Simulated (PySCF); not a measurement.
# AsH3 (arsine) at PBE/STO-3G

Aim: the energy change on altering one bond length of AsH3 (arsine) at PBE/STO-3G, from 2 runs. Input form: a Python script.

The results are computed with PySCF 2.14.0.

10 further runs of the same task are left out: 1 that didn't finish, 9 set aside as unsound or not needed.

## 1. Starting point

AsH3: 4 atoms, total charge 0, spin state singlet. As SMILES, `[AsH3]`. Geometry: relaxed at PBE0-D4/def2-TZVP.

Bond lengths: As1–H2 1.522 Å, As1–H3 1.522 Å, As1–H4 1.522 Å. Angles: H2–As1–H3 92.0°, H2–As1–H4 92.0°, H3–As1–H4 92.0°.

## 2. A single-point energy at PBE/STO-3G

Input file calc.py:

```python
from pyscf import gto, dft

mol = gto.M(
    atom='As -0.215800 0.487600 -0.346000; H 0.349900 0.630300 1.059400; H -1.068000 -0.705500 0.061100; H 0.933900 -0.412500 -0.774500',
    verbose=3,
    spin=0,
    basis='sto-3g',
    max_memory=1860,
)

mf = dft.RKS(mol, xc='pbe')
mf.grids.level = 5
mf.conv_tol = 1e-10
mf.kernel()
if not mf.converged:
    mf = mf.newton().run(mf.mo_coeff, mf.mo_occ)

e_tot = mf.e_tot
print('E = %.10f Eh' % e_tot)
```

On the command line:

```console
$ OMP_NUM_THREADS=1 python calc.py
```

Standard output:

```text
converged SCF energy = -2211.95884767433
E = -2211.9588476743 Eh
```

Run time: 1.7 s. Hardware: 1 thread of Arm Neoverse V2, shared host; peak memory 0.19 GiB.

## 3. The distorted shape, same level

Input file calc.py:

```python
from pyscf import gto, dft

system = gto.M(
    atom=[
    ('As', (-0.790676, 0.937670, -0.131740)),
    ('H', (-0.224976, 1.080370, 1.273660)),
    ('H', (-1.642876, -0.255430, 0.275360)),
    ('H', (0.933900, -0.412500, -0.774500)),
],
    charge=0,
    max_memory=1860,
    verbose=4,
    basis='sto-3g',
)

myscf = dft.RKS(system)
myscf.xc = 'pbe'
myscf.grids.level = 5
myscf.conv_tol = 1e-10
myscf.kernel()
if not myscf.converged:
    myscf = myscf.newton().run(myscf.mo_coeff, myscf.mo_occ)

e_tot = myscf.e_tot
print('E = %.10f Eh' % e_tot)
```

On the command line:

```console
$ OMP_NUM_THREADS=1 python calc.py
```

Standard output:

```text
PySCF version 2.14.0

[INPUT] num. atoms = 4
[INPUT] num. electrons = 36
[INPUT] charge = 0
[INPUT] spin (= nelec alpha-beta = 2S) = 0
[INPUT] symmetry False subgroup None
[INPUT] Mole.unit = angstrom
[INPUT] Symbol           X                Y                Z      unit          X                Y                Z       unit  Magmom
[INPUT]  1 As    -0.790676000000   0.937670000000  -0.131740000000 AA   -1.494161093267   1.771939495221  -0.248952519650 Bohr   0.0
[INPUT]  2 H     -0.224976000000   1.080370000000   1.273660000000 AA   -0.425143024600   2.041603413196   2.406868575814 Bohr   0.0
[INPUT]  3 H     -1.642876000000  -0.255430000000   0.275360000000 AA   -3.104585696621  -0.482692743998   0.520354985660 Bohr   0.0
[INPUT]  4 H      0.933900000000  -0.412500000000  -0.774500000000 AA    1.764815227731  -0.779512026383  -1.463592883476 Bohr   0.0

nuclear repulsion = 31.2240704375006
number of shells = 11
number of NR pGTOs = 63
number of NR cGTOs = 21
basis = sto-3g
ecp = {}

******** <class 'pyscf.dft.rks.RKS'> ********
method = RKS
initial guess = minao
damping factor = 0
level_shift factor = 0
DIIS = <class 'pyscf.scf.diis.CDIIS'>
diis_start_cycle = 1
diis_space = 8
diis_damp = 0
SCF conv_tol = 1e-10
SCF conv_tol_grad = None
SCF max_cycles = 50
direct_scf = True
direct_scf_tol = 1e-13
XC library pyscf.dft.libxc version 7.0.0
    S. Lehtola, C. Steigemann, M. J.T. Oliveira, and M. A.L. Marques.,  SoftwareX 7, 1–5 (2018)
XC functionals = pbe
    J. P. Perdew, K. Burke, and M. Ernzerhof.,  Phys. Rev. Lett. 77, 3865 (1996)
    J. P. Perdew, K. Burke, and M. Ernzerhof.,  Phys. Rev. Lett. 78, 1396 (1997)
    J. P. Perdew, K. Burke, and M. Ernzerhof.,  Phys. Rev. Lett. 77, 3865 (1996)
    J. P. Perdew, K. Burke, and M. Ernzerhof.,  Phys. Rev. Lett. 78, 1396 (1997)
radial grids:
    Treutler-Ahlrichs [JCP 102, 346 (1995); DOI:10.1063/1.469408] (M4) radial grids

becke partition: Becke, JCP 88, 2547 (1988); DOI:10.1063/1.454033
pruning grids: <function nwchem_prune>
grids dens level: 5
symmetrized grids: False
atomic radii adjust function: <function treutler_atomic_radii_adjust>
small_rho_cutoff = 0
Set gradient conv threshold to 1e-05
Initial guess from minao.
tot grids = 115360
init E= -2209.04664624524
  HOMO = -0.441116534109647  LUMO = -0.229860611938458  gap/eV = 5.74857
cycle= 1 E= -2211.58102735354  delta_E= -2.53  |g|= 0.623  |ddm|= 2.06
  HOMO = -0.00540387718239299  LUMO = 0.125608277483686  gap/eV = 3.56502
cycle= 2 E= -2211.31392976234  delta_E= 0.267  |g|= 0.701  |ddm|= 3.19
  HOMO = -0.132749203901587  LUMO = 0.0482994605317583  gap/eV = 4.92659
cycle= 3 E= -2211.80328301674  delta_E= -0.489  |g|= 0.259  |ddm|= 2.69
  HOMO = -0.145505268380339  LUMO = 0.0106567430132072  gap/eV = 4.24938
cycle= 4 E= -2211.85192733729  delta_E= -0.0486  |g|= 0.0565  |ddm|= 0.617
  HOMO = -0.14130300088734  LUMO = 0.0129446644657443  gap/eV = 4.19729
cycle= 5 E= -2211.8495405358  delta_E= 0.00239  |g|= 0.0789  |ddm|= 0.213
  HOMO = -0.142444453455077  LUMO = 0.00938099861828384  gap/eV = 4.13138
cycle= 6 E= -2211.85282738403  delta_E= -0.00329  |g|= 0.0357  |ddm|= 0.0927
  HOMO = -0.141961365702848  LUMO = 0.00865327370893215  gap/eV = 4.09843
cycle= 7 E= -2211.85350758775  delta_E= -0.00068  |g|= 0.0161  |ddm|= 0.0449
  HOMO = -0.141800854256746  LUMO = 0.00778169244797455  gap/eV = 4.07035
cycle= 8 E= -2211.85367563316  delta_E= -0.000168  |g|= 0.0013  |ddm|= 0.0371
  HOMO = -0.141799090170109  LUMO = 0.00784793674601786  gap/eV = 4.07210
cycle= 9 E= -2211.85367672255  delta_E= -1.09e-06  |g|= 1.36e-05  |ddm|= 0.00268
  HOMO = -0.14180038473656  LUMO = 0.00784788219378607  gap/eV = 4.07214
cycle= 10 E= -2211.85367672266  delta_E= -1.19e-10  |g|= 7.82e-07  |ddm|= 3.31e-05
  HOMO = -0.141800403528259  LUMO = 0.00784782157434949  gap/eV = 4.07214
cycle= 11 E= -2211.85367672266  delta_E= 9.09e-13  |g|= 1.71e-07  |ddm|= 2.08e-06
  HOMO = -0.141800420722879  LUMO = 0.00784784854777543  gap/eV = 4.07214
Extra cycle  E= -2211.85367672266  delta_E= -9.09e-13  |g|= 5.67e-07  |ddm|= 1.62e-06
converged SCF energy = -2211.85367672266
E = -2211.8536767227 Eh
```

Run time: 2.3 s. Hardware: 1 thread of Arm Neoverse V2, shared host; peak memory 0.19 GiB.

## 4. Summary of results

At PBE/STO-3G:

| quantity | value |
| --- | --- |
| first shape: total energy | -2211.95885 Eh |
| first shape: dipole moment | 1.06 D |
| first shape: HOMO energy | -3.85 eV |
| first shape: LUMO energy | 5.14 eV |
| first shape: HOMO–LUMO gap | 8.99 eV |
| distorted shape: total energy | -2211.85368 Eh |
| distorted shape: dipole moment | 0.96 D |
| distorted shape: HOMO energy | -3.86 eV |
| distorted shape: LUMO energy | 0.21 eV |
| distorted shape: HOMO–LUMO gap | 4.07 eV |
| energy change with the As1–H4 bond stretched from 1.522 to 2.283 Å | 2.862 eV |

What this shows: With the As1–H4 bond stretched from 1.522 to 2.283 Å the energy rises by 2.86 eV (66 kcal/mol). The first shape isn't relaxed at this level, so the change isn't measured from a minimum. The minimal basis adds a large error of its own. Mulliken charges (first shape) run from -0.06 on H2 to +0.17 on As1. Mulliken charges (distorted shape) run from -0.08 on H4 to +0.20 on As1.
